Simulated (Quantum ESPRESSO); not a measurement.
# In3Cu (Pm-3m) in Quantum ESPRESSO: further runs

One crystal, In3Cu, is run at these levels: PBEsol, LDA; tasks: band structure, single point, equation of state.

All numbers are computed with Quantum ESPRESSO 7.5; they aren't measurements. Logs are shortened: lines on timing, memory, paths and dates and some standing lists are left out, and cuts for length are marked.

## (1) Starting point

The structure is cubic, space group Pm-3m (No. 221). The conventional cell has a = 4.483 Å, b = 4.483 Å, c = 4.483 Å, α = 90.00°, β = 90.00°, γ = 90.00°. In (site symmetry 4/mmm) is surrounded by 8 In at 3.17 Å and 4 Cu at 3.17 Å. Cu (site symmetry m-3m) is surrounded by 12 In at 3.17 Å.

The cell comes from a database or a generator and needn't be the stable form of this composition.

## (2) Band structure, PBEsol

Contents of pw.in:

```
&CONTROL
  calculation = 'scf'
  prefix = 'pwscf'
  outdir = './tmp'
  pseudo_dir = './pseudo'
  tprnfor = .true.
  tstress = .true.
  disk_io = 'low'
/
&SYSTEM
  ibrav = 0
  nat = 4
  ntyp = 2
  ecutwfc = 56
  ecutrho = 448
  nbnd = 39
  occupations = 'smearing'
  smearing = 'fd'
  degauss = 0.00367493
/
&ELECTRONS
  conv_thr = 8d-10
  electron_maxstep = 120
  mixing_beta = 0.5
/
ATOMIC_SPECIES
In   114.8180 in_pbesol_v1.4.uspp.F.UPF
Cu    63.5460 cu_pbesol_v1.2.uspp.F.UPF
CELL_PARAMETERS angstrom
   4.4827670000    0.0000000000    0.0000000000
   0.0000000000    4.4827670000    0.0000000000
   0.0000000000    0.0000000000    4.4827670000
ATOMIC_POSITIONS crystal
In     0.5000000000    0.5000000000    0.0000000000
In     0.5000000000    0.0000000000    0.5000000000
In     0.0000000000    0.5000000000    0.5000000000
Cu     0.0000000000    0.0000000000    0.0000000000
K_POINTS automatic
6 6 6 0 0 0
```

Contents of bands.in:

```
&CONTROL
  calculation = 'bands'
  prefix = 'pwscf'
  outdir = './tmp'
  pseudo_dir = './pseudo'
  disk_io = 'low'
  verbosity = 'high'
/
&SYSTEM
  ibrav = 0
  nat = 4
  ntyp = 2
  ecutwfc = 56
  ecutrho = 448
  nbnd = 39
  occupations = 'smearing'
  smearing = 'fd'
  degauss = 0.00367493
/
&ELECTRONS
  conv_thr = 1d-08
  electron_maxstep = 120
  mixing_beta = 0.5
  diago_full_acc = .true.
  startingwfc = 'random'
/
ATOMIC_SPECIES
In   114.8180 in_pbesol_v1.4.uspp.F.UPF
Cu    63.5460 cu_pbesol_v1.2.uspp.F.UPF
CELL_PARAMETERS angstrom
   4.4827670000    0.0000000000    0.0000000000
   0.0000000000    4.4827670000    0.0000000000
   0.0000000000    0.0000000000    4.4827670000
ATOMIC_POSITIONS crystal
In     0.5000000000    0.5000000000    0.0000000000
In     0.5000000000    0.0000000000    0.5000000000
In     0.0000000000    0.5000000000    0.5000000000
Cu     0.0000000000    0.0000000000    0.0000000000
K_POINTS crystal
60
 0.0000000000  0.0000000000  0.0000000000 1
 0.0000000000  0.0714285714  0.0000000000 1
 0.0000000000  0.1428571429  0.0000000000 1
 0.0000000000  0.2142857143  0.0000000000 1
 0.0000000000  0.2857142857  0.0000000000 1
 0.0000000000  0.3571428571  0.0000000000 1
 0.0000000000  0.4285714286  0.0000000000 1
 0.0000000000  0.5000000000  0.0000000000 1
 0.0714285714  0.5000000000  0.0000000000 1
 0.1428571429  0.5000000000  0.0000000000 1
 0.2142857143  0.5000000000  0.0000000000 1
 0.2857142857  0.5000000000  0.0000000000 1
 0.3571428571  0.5000000000  0.0000000000 1
 0.4285714286  0.5000000000  0.0000000000 1
 0.5000000000  0.5000000000  0.0000000000 1
 0.4545454545  0.4545454545  0.0000000000 1
 0.4090909091  0.4090909091  0.0000000000 1
 0.3636363636  0.3636363636  0.0000000000 1
 0.3181818182  0.3181818182  0.0000000000 1
 0.2727272727  0.2727272727  0.0000000000 1
 0.2272727273  0.2272727273  0.0000000000 1
 0.1818181818  0.1818181818  0.0000000000 1
 0.1363636364  0.1363636364  0.0000000000 1
 0.0909090909  0.0909090909  0.0000000000 1
 0.0454545455  0.0454545455  0.0000000000 1
 0.0000000000  0.0000000000  0.0000000000 1
 0.0357142857  0.0357142857  0.0357142857 1
 0.0714285714  0.0714285714  0.0714285714 1
 0.1071428571  0.1071428571  0.1071428571 1
 0.1428571429  0.1428571429  0.1428571429 1
 0.1785714286  0.1785714286  0.1785714286 1
 0.2142857143  0.2142857143  0.2142857143 1
 0.2500000000  0.2500000000  0.2500000000 1
 0.2857142857  0.2857142857  0.2857142857 1
 0.3214285714  0.3214285714  0.3214285714 1
 0.3571428571  0.3571428571  0.3571428571 1
 0.3928571429  0.3928571429  0.3928571429 1
 0.4285714286  0.4285714286  0.4285714286 1
 0.4642857143  0.4642857143  0.4642857143 1
 0.5000000000  0.5000000000  0.5000000000 1
 0.4545454545  0.5000000000  0.4545454545 1
 0.4090909091  0.5000000000  0.4090909091 1
 0.3636363636  0.5000000000  0.3636363636 1
 0.3181818182  0.5000000000  0.3181818182 1
 0.2727272727  0.5000000000  0.2727272727 1
 0.2272727273  0.5000000000  0.2272727273 1
 0.1818181818  0.5000000000  0.1818181818 1
 0.1363636364  0.5000000000  0.1363636364 1
 0.0909090909  0.5000000000  0.0909090909 1
 0.0454545455  0.5000000000  0.0454545455 1
 0.0000000000  0.5000000000  0.0000000000 1
 0.5000000000  0.5000000000  0.0000000000 1
 0.5000000000  0.5000000000  0.0625000000 1
 0.5000000000  0.5000000000  0.1250000000 1
 0.5000000000  0.5000000000  0.1875000000 1
 0.5000000000  0.5000000000  0.2500000000 1
 0.5000000000  0.5000000000  0.3125000000 1
 0.5000000000  0.5000000000  0.3750000000 1
 0.5000000000  0.5000000000  0.4375000000 1
 0.5000000000  0.5000000000  0.5000000000 1
```

Potentials or basis: GBRV 1.5 PBEsol.

Started as:

```sh
OMP_NUM_THREADS=1 mpirun -n 2 pw.x -nk 2 -in pw.in > pw.out
OMP_NUM_THREADS=1 mpirun -n 2 pw.x -nk 2 -in bands.in > bands.out
```

pw.out:

```text
This program is part of the open-source Quantum ESPRESSO suite
     for quantum simulation of materials; please cite
         "P. Giannozzi et al., J. Phys.:Condens. Matter 21 395502 (2009);
         "P. Giannozzi et al., J. Phys.:Condens. Matter 29 465901 (2017);
         "P. Giannozzi et al., J. Chem. Phys. 152 154105 (2020);
     in publications or presentations arising from this work. More details at

     Message from routine setup:
     using ibrav=0 with symmetry is DISCOURAGED, use correct ibrav instead

     K-points division:     npool     =       2
     Subspace diagonalization in iterative solution of the eigenvalue problem:
     a serial algorithm will be used

     G-vector sticks info
     --------------------
     sticks:   dense  smooth     PW     G-vecs:    dense   smooth      PW
     Sum        2561    1281    373                97521    34457    5497

     Using Slab Decomposition

     bravais-lattice index     =            0
     lattice parameter (alat)  =       8.4712  a.u.
     unit-cell volume          =     607.9041 (a.u.)^3
     number of atoms/cell      =            4
     number of atomic types    =            2
     number of electrons       =        58.00
     number of Kohn-Sham states=           39
     kinetic-energy cutoff     =      56.0000  Ry
     charge density cutoff     =     448.0000  Ry
     scf convergence threshold =      8.0E-10
     mixing beta               =       0.5000
     number of iterations used =            8  plain     mixing
     Exchange-correlation= SLA  PW   PSX  PSC
                           (   1   4  10   8   0   0   0)

     celldm(1)=   8.471202  celldm(2)=   0.000000  celldm(3)=   0.000000
     celldm(4)=   0.000000  celldm(5)=   0.000000  celldm(6)=   0.000000

     crystal axes: (cart. coord. in units of alat)
               a(1) = (   1.000000   0.000000   0.000000 )
               a(2) = (   0.000000   1.000000   0.000000 )
               a(3) = (   0.000000   0.000000   1.000000 )

     reciprocal axes: (cart. coord. in units 2 pi/alat)
               b(1) = (  1.000000  0.000000  0.000000 )
               b(2) = (  0.000000  1.000000  0.000000 )
               b(3) = (  0.000000  0.000000  1.000000 )

     PseudoPot. # 1 for In read from file:
     in_pbesol_v1.4.uspp.F.UPF
     Pseudo is Ultrasoft + core correction, Zval = 13.0
     Generated by new atomic code, or converted to UPF format
     Using radial grid of  889 points,  6 beta functions with:
                l(1) =   0
                l(2) =   0
                l(3) =   1
                l(4) =   1
                l(5) =   2
                l(6) =   2
     Q(r) pseudized with  6 coefficients,  rinner =    1.400   1.400   1.400
                                                       1.400   1.400

     PseudoPot. # 2 for Cu read from file:
     cu_pbesol_v1.2.uspp.F.UPF
     Pseudo is Ultrasoft + core correction, Zval = 19.0
     Generated by new atomic code, or converted to UPF format
     Using radial grid of  867 points,  6 beta functions with:
                l(1) =   0
                l(2) =   0
                l(3) =   1
                l(4) =   1
                l(5) =   2
                l(6) =   2
     Q(r) pseudized with  8 coefficients,  rinner =    1.150   1.150   1.150
                                                       1.150   1.150

     atomic species   valence    mass     pseudopotential
     In               13.00   114.81800     In( 1.00)
     Cu               19.00    63.54600     Cu( 1.00)

     48 Sym. Ops., with inversion, found

   Cartesian axes

     site n.     atom                  positions (alat units)
         1        In     tau(   1) = (   0.5000000   0.5000000   0.0000000  )
         2        In     tau(   2) = (   0.5000000   0.0000000   0.5000000  )
         3        In     tau(   3) = (   0.0000000   0.5000000   0.5000000  )
         4        Cu     tau(   4) = (   0.0000000   0.0000000   0.0000000  )

     number of k points=    20  Fermi-Dirac smearing, width (Ry)=  0.0037
[... 40 lines left out ...]

  -101.0093 -58.5702 -58.5702 -58.5702  -3.7831  -3.7831  -3.7227  -3.6549
    -3.6045  -3.6045  -3.6014  -3.5654  -3.5541  -3.5541  -3.5326  -3.4839
    -3.4342  -3.4165  -3.4165   4.4972   5.1968   5.1968   6.5173   8.2850
     8.2850   8.5075   8.5915   8.7062  13.1195  13.1990  13.8071  13.8071
    13.8565  13.8565  14.7349  15.0265  20.6853  21.0574  21.0574

          k = 0.1667 0.1667 0.1667 (  4289 PWs)   bands (ev):

  -101.0093 -58.5702 -58.5702 -58.5702  -3.9316  -3.8766  -3.8766  -3.8563
    -3.6815  -3.6815  -3.5735  -3.4928  -3.4928  -3.4544  -3.4544  -3.3821
    -3.3371  -3.3371  -3.2524   1.8501   6.9458   6.9458   7.6850   8.3451
     8.3451   8.7270   8.7270   8.7657  12.3582  12.3582  12.9895  13.6352
    13.6352  14.2383  16.7720  17.1892  17.1892  18.5671  20.4206
[... 27 lines left out ...]
  -101.0093 -58.5702 -58.5702 -58.5702  -3.8270  -3.7679  -3.7612  -3.7018
    -3.6865  -3.6666  -3.6220  -3.5547  -3.5200  -3.5173  -3.4795  -3.4475
    -3.4393  -3.3889  -3.3225   3.9362   4.7526   6.5115   7.6298   8.2123
     8.2647   8.5232   8.7685   8.7789  10.0328  10.8088  12.6977  13.6287
    15.0719  15.9052  17.6660  17.9494  18.3498  18.6487  20.6480

          k = 0.1667-0.5000-0.5000 (  4288 PWs)   bands (ev):

  -101.0093 -58.5702 -58.5702 -58.5702  -3.7879  -3.7879  -3.7628  -3.7089
    -3.6775  -3.6775  -3.6250  -3.5617  -3.5150  -3.5140  -3.5140  -3.4356
    -3.3897  -3.3730  -3.3730   4.7412   5.3901   5.3901   6.7430   8.2713
     8.2713   8.5147   8.5965   8.6516  10.7622  11.4848  11.4848  12.5484
    15.9362  16.5700  16.5700  17.5423  20.7933  21.1823  21.1823

          k = 0.3333 0.3333 0.3333 (  4326 PWs)   bands (ev):

  -101.0093 -58.5702 -58.5702 -58.5702  -3.8644  -3.7844  -3.7844  -3.7237
    -3.6950  -3.6950  -3.6210  -3.6100  -3.4794  -3.4794  -3.4613  -3.4613
    -3.3847  -3.3847  -3.2671   3.8148   6.2884   6.2884   7.1641   8.1985
     8.1985   8.6011   8.6818   8.6818  10.0488  10.0488  10.1733  12.8867
    17.3258  17.3258  18.1435  19.0644  19.3473  19.3473  21.4518

          k = 0.3333 0.3333-0.5000 (  4314 PWs)   bands (ev):

  -101.0093 -58.5702 -58.5702 -58.5702  -3.8398  -3.7965  -3.7659  -3.7433
    -3.7416  -3.7254  -3.6514  -3.5599  -3.5012  -3.4690  -3.4666  -3.4476
    -3.3728  -3.3275  -3.2850   4.5999   5.3562   6.6818   7.8620   7.9151
     8.0800   8.4768   8.5381   8.9725   9.0531   9.2768  10.7930  11.7479
    17.7600  18.7077  18.7737  19.1544  19.9471  20.7174  20.9259

          k = 0.3333-0.5000-0.5000 (  4304 PWs)   bands (ev):

  -101.0093 -58.5702 -58.5702 -58.5702  -3.8152  -3.8149  -3.8149  -3.7708
    -3.7283  -3.7283  -3.7064  -3.5103  -3.4953  -3.4953  -3.4602  -3.4385
    -3.3048  -3.3025  -3.3025   5.4549   5.9150   5.9150   7.3764   8.1051
     8.1877   8.1877   8.5292   8.5960   9.2532   9.7176   9.7176  10.6592
    18.8357  19.4815  19.4815  20.3364  21.0421  21.4973  21.4973

          k =-0.5000-0.5000-0.5000 (  4272 PWs)   bands (ev):

  -101.0093 -58.5702 -58.5702 -58.5702  -3.8359  -3.8359  -3.8359  -3.7946
    -3.7362  -3.7362  -3.7362  -3.4899  -3.4899  -3.4899  -3.4399  -3.4399
    -3.2733  -3.2733  -3.2733   6.3482   6.3482   6.3482   6.9819   7.9922
     7.9922   7.9922   8.5365   8.5365   9.0340   9.0340   9.0340   9.6854
    20.5396  20.5396  21.1891  21.1891  21.1892  21.8574  21.8574

     the Fermi energy is    10.8019 ev

!    total energy              =    -803.02054116 Ry
     estimated scf accuracy    <          4.4E-10 Ry
     smearing contrib. (-TS)   =      -0.00116009 Ry
     internal energy E=F+TS    =    -803.01938107 Ry

     The total energy is F=E-TS. E is the sum of the following terms:
     one-electron contribution =    -463.83966140 Ry
     hartree contribution      =     273.69473479 Ry
     xc contribution           =    -150.51409564 Ry
     ewald contribution        =    -462.36035881 Ry

     convergence has been achieved in  14 iterations

     Forces acting on atoms (cartesian axes, Ry/au):

     atom    1 type  1   force =     0.00000000    0.00000000    0.00000000
     atom    2 type  1   force =     0.00000000    0.00000000    0.00000000
     atom    3 type  1   force =     0.00000000    0.00000000    0.00000000
     atom    4 type  2   force =     0.00000000    0.00000000    0.00000000

     Total force =     0.000000     Total SCF correction =     0.000000

     Computing stress (Cartesian axis) and pressure

          total   stress  (Ry/bohr**3)                   (kbar)     P=      -31.72
  -0.00021564   0.00000000   0.00000000          -31.72        0.00        0.00
   0.00000000  -0.00021564   0.00000000            0.00      -31.72        0.00
   0.00000000   0.00000000  -0.00021564            0.00        0.00      -31.72

=------------------------------------------------------------------------------=
   JOB DONE.
=------------------------------------------------------------------------------=
```

Wall time 3 min (2 MPI ranks of Arm Neoverse V1, shared host); peak memory 0.52 GiB.

What came out:

```yaml
Free_energy: -10925.6511 eV
Pressure: -3.2 GPa
Band_gap_on_the_k_mesh: none (metal or under the smearing width)
```

Levels at the corners of the path, in eV from the Fermi level:
| point | band 27 | band 28 | band 29 | band 30 | band 31 | band 32 |
| --- | --- | --- | --- | --- | --- | --- |
| Γ | -1.75 | -1.75 | -0.63 | -0.63 | 0.63 | 5.11 |
| X | -0.63 | 0.55 | 0.55 | 1.04 | 1.20 | 1.20 |
| M | -2.21 | -2.10 | 2.32 | 2.40 | 3.01 | 3.01 |
| Γ | -1.75 | -1.75 | -0.63 | -0.63 | 0.63 | 5.11 |
| R | -2.27 | -2.27 | -1.77 | -1.77 | -1.77 | -1.12 |
| X | -0.63 | 0.55 | 0.55 | 1.04 | 1.20 | 1.20 |
| M | -2.21 | -2.10 | 2.32 | 2.40 | 3.01 | 3.01 |
| R | -2.27 | -2.27 | -1.77 | -1.77 | -1.77 | -1.12 |

Caveat: some levels on the path didn't converge; spin-orbit coupling is left out, which moves the levels of the heavy elements.

## (3) Single point, LDA, 21.17 Å³/atom

pw.in, as its differences from that of step 2:

```diff
@@ -5,5 +5,4 @@
   pseudo_dir = './pseudo'
-  tprnfor = .true.
   tstress = .true.
-  disk_io = 'low'
+  disk_io = 'nowf'
 /
@@ -26,8 +25,8 @@
 ATOMIC_SPECIES
-In   114.8180 in_pbesol_v1.4.uspp.F.UPF
-Cu    63.5460 cu_pbesol_v1.2.uspp.F.UPF
+In   114.8180 in_lda_v1.4.uspp.F.UPF
+Cu    63.5460 cu_lda_v1.2.uspp.F.UPF
 CELL_PARAMETERS angstrom
-   4.4827670000    0.0000000000    0.0000000000
-   0.0000000000    4.4827670000    0.0000000000
-   0.0000000000    0.0000000000    4.4827670000
+   4.3912562818    0.0000000000    0.0000000000
+   0.0000000000    4.3912562818    0.0000000000
+   0.0000000000    0.0000000000    4.3912562818
 ATOMIC_POSITIONS crystal
```

Potentials or basis: GBRV 1.5 LDA.

Started as:

```sh
OMP_NUM_THREADS=1 mpirun -n 2 pw.x -nk 2 -in pw.in > pw.out
```

Wall time 57 s (2 MPI ranks of Arm Neoverse V1, shared host); peak memory 0.5 GiB.

The run converged. Its results:

| Item | Value |
| --- | --- |
| Free energy | -10923.1676 eV |
| Pressure | -2.4 GPa |
| Band gap on the k mesh | none (metal or under the smearing width) |

## (4) Single point, LDA, 21.62 Å³/atom

pw.in, as its differences from that of step 3:

```diff
@@ -28,5 +28,5 @@
 CELL_PARAMETERS angstrom
-   4.3912562818    0.0000000000    0.0000000000
-   0.0000000000    4.3912562818    0.0000000000
-   0.0000000000    0.0000000000    4.3912562818
+   4.4221816407    0.0000000000    0.0000000000
+   0.0000000000    4.4221816407    0.0000000000
+   0.0000000000    0.0000000000    4.4221816407
 ATOMIC_POSITIONS crystal
```

Started as:

```sh
OMP_NUM_THREADS=1 mpirun -n 2 pw.x -nk 2 -in pw.in > pw.out
```

It took 57 s on 2 MPI ranks of Arm Neoverse V1, shared host; peak memory 0.5 GiB.

The run converged. Its results:

```yaml
Free_energy: -10923.1375 eV
Pressure: -3.5 GPa
Band_gap_on_the_k_mesh: none (metal or under the smearing width)
```

## (5) Single point, LDA, 22.07 Å³/atom

pw.in, as its differences from that of step 4:

```diff
@@ -28,5 +28,5 @@
 CELL_PARAMETERS angstrom
-   4.4221816407    0.0000000000    0.0000000000
-   0.0000000000    4.4221816407    0.0000000000
-   0.0000000000    0.0000000000    4.4221816407
+   4.4526804089    0.0000000000    0.0000000000
+   0.0000000000    4.4526804089    0.0000000000
+   0.0000000000    0.0000000000    4.4526804089
 ATOMIC_POSITIONS crystal
```

Started as:

```sh
OMP_NUM_THREADS=1 mpirun -n 2 pw.x -nk 2 -in pw.in > pw.out
```

It took 75 s on 2 MPI ranks of Arm Neoverse V1, shared host; peak memory 0.5 GiB.

Results (log left out):

```
Free energy            : -10923.0959 eV
Pressure               : -4.4 GPa
Band gap on the k mesh : none (metal or under the smearing width)
```

## (6) Single point, LDA, 22.52 Å³/atom

pw.in, as its differences from that of step 5:

```diff
@@ -28,5 +28,5 @@
 CELL_PARAMETERS angstrom
-   4.4526804089    0.0000000000    0.0000000000
-   0.0000000000    4.4526804089    0.0000000000
-   0.0000000000    0.0000000000    4.4526804089
+   4.4827670000    0.0000000000    0.0000000000
+   0.0000000000    4.4827670000    0.0000000000
+   0.0000000000    0.0000000000    4.4827670000
 ATOMIC_POSITIONS crystal
```

Potentials or basis: GBRV 1.5 LDA.

Started as:

```sh
OMP_NUM_THREADS=1 mpirun -n 2 pw.x -nk 2 -in pw.in > pw.out
```

It took 76 s on 2 MPI ranks of Arm Neoverse V1, shared host; peak memory 0.52 GiB.

Results (log left out):

```
Free energy            : -10923.0446 eV
Pressure               : -5.3 GPa
Band gap on the k mesh : none (metal or under the smearing width)
```

## (7) Single point, LDA, 22.97 Å³/atom

pw.in, as its differences from that of step 6:

```diff
@@ -28,5 +28,5 @@
 CELL_PARAMETERS angstrom
-   4.4827670000    0.0000000000    0.0000000000
-   0.0000000000    4.4827670000    0.0000000000
-   0.0000000000    0.0000000000    4.4827670000
+   4.5124550639    0.0000000000    0.0000000000
+   0.0000000000    4.5124550639    0.0000000000
+   0.0000000000    0.0000000000    4.5124550639
 ATOMIC_POSITIONS crystal
```

Started as:

```sh
OMP_NUM_THREADS=1 mpirun -n 2 pw.x -nk 2 -in pw.in > pw.out
```

It took 71 s on 2 MPI ranks of Arm Neoverse V1, shared host; peak memory 0.52 GiB.

The run converged. Its results:

```yaml
Free_energy: -10922.9846 eV
Pressure: -5.9 GPa
Band_gap_on_the_k_mesh: none (metal or under the smearing width)
```

## (8) Single point, LDA, 23.42 Å³/atom

pw.in, as its differences from that of step 7:

```diff
@@ -28,5 +28,5 @@
 CELL_PARAMETERS angstrom
-   4.5124550639    0.0000000000    0.0000000000
-   0.0000000000    4.5124550639    0.0000000000
-   0.0000000000    0.0000000000    4.5124550639
+   4.5417575412    0.0000000000    0.0000000000
+   0.0000000000    4.5417575412    0.0000000000
+   0.0000000000    0.0000000000    4.5417575412
 ATOMIC_POSITIONS crystal
```

Started as:

```sh
OMP_NUM_THREADS=1 mpirun -n 2 pw.x -nk 2 -in pw.in > pw.out
```

Run time: 71 s. Hardware: 2 MPI ranks of Arm Neoverse V1, shared host; peak memory 0.54 GiB.

Results (log left out):

| Property | Result |
| --- | --- |
| Free energy | -10922.9172 eV |
| Pressure | -6.5 GPa |
| Band gap on the k mesh | none (metal or under the smearing width) |

## (9) Single point, LDA, 23.87 Å³/atom

pw.in, as its differences from that of step 8:

```diff
@@ -28,5 +28,5 @@
 CELL_PARAMETERS angstrom
-   4.5417575412    0.0000000000    0.0000000000
-   0.0000000000    4.5417575412    0.0000000000
-   0.0000000000    0.0000000000    4.5417575412
+   4.5706867131    0.0000000000    0.0000000000
+   0.0000000000    4.5706867131    0.0000000000
+   0.0000000000    0.0000000000    4.5706867131
 ATOMIC_POSITIONS crystal
```

Potentials or basis: GBRV 1.5 LDA.

Started as:

```sh
OMP_NUM_THREADS=1 mpirun -n 2 pw.x -nk 2 -in pw.in > pw.out
```

Run time: 78 s. Hardware: 2 MPI ranks of Arm Neoverse V1, shared host; peak memory 0.54 GiB.

The run converged. Its results:

| Quantity | Value |
| --- | --- |
| Free energy | -10922.8436 eV |
| Pressure | -7.0 GPa |
| Band gap on the k mesh | none (metal or under the smearing width) |

## (10) Equation of state, LDA

This step only gathers the single runs of the series.

What came out:

```
Equilibrium volume : 20.45 Å³/atom (rough: see the caveat)
Bulk modulus       : 67 GPa (rough)
```

Energy against volume, from the lowest point:
```tsv
volume (Å³/atom)	energy (meV/atom)
21.169	0.00
21.620	7.51
22.070	17.92
22.521	30.74
22.971	45.76
23.421	62.59
23.872	81.00
```

Caveat: the minimum lies near or beyond the end of the volumes run.
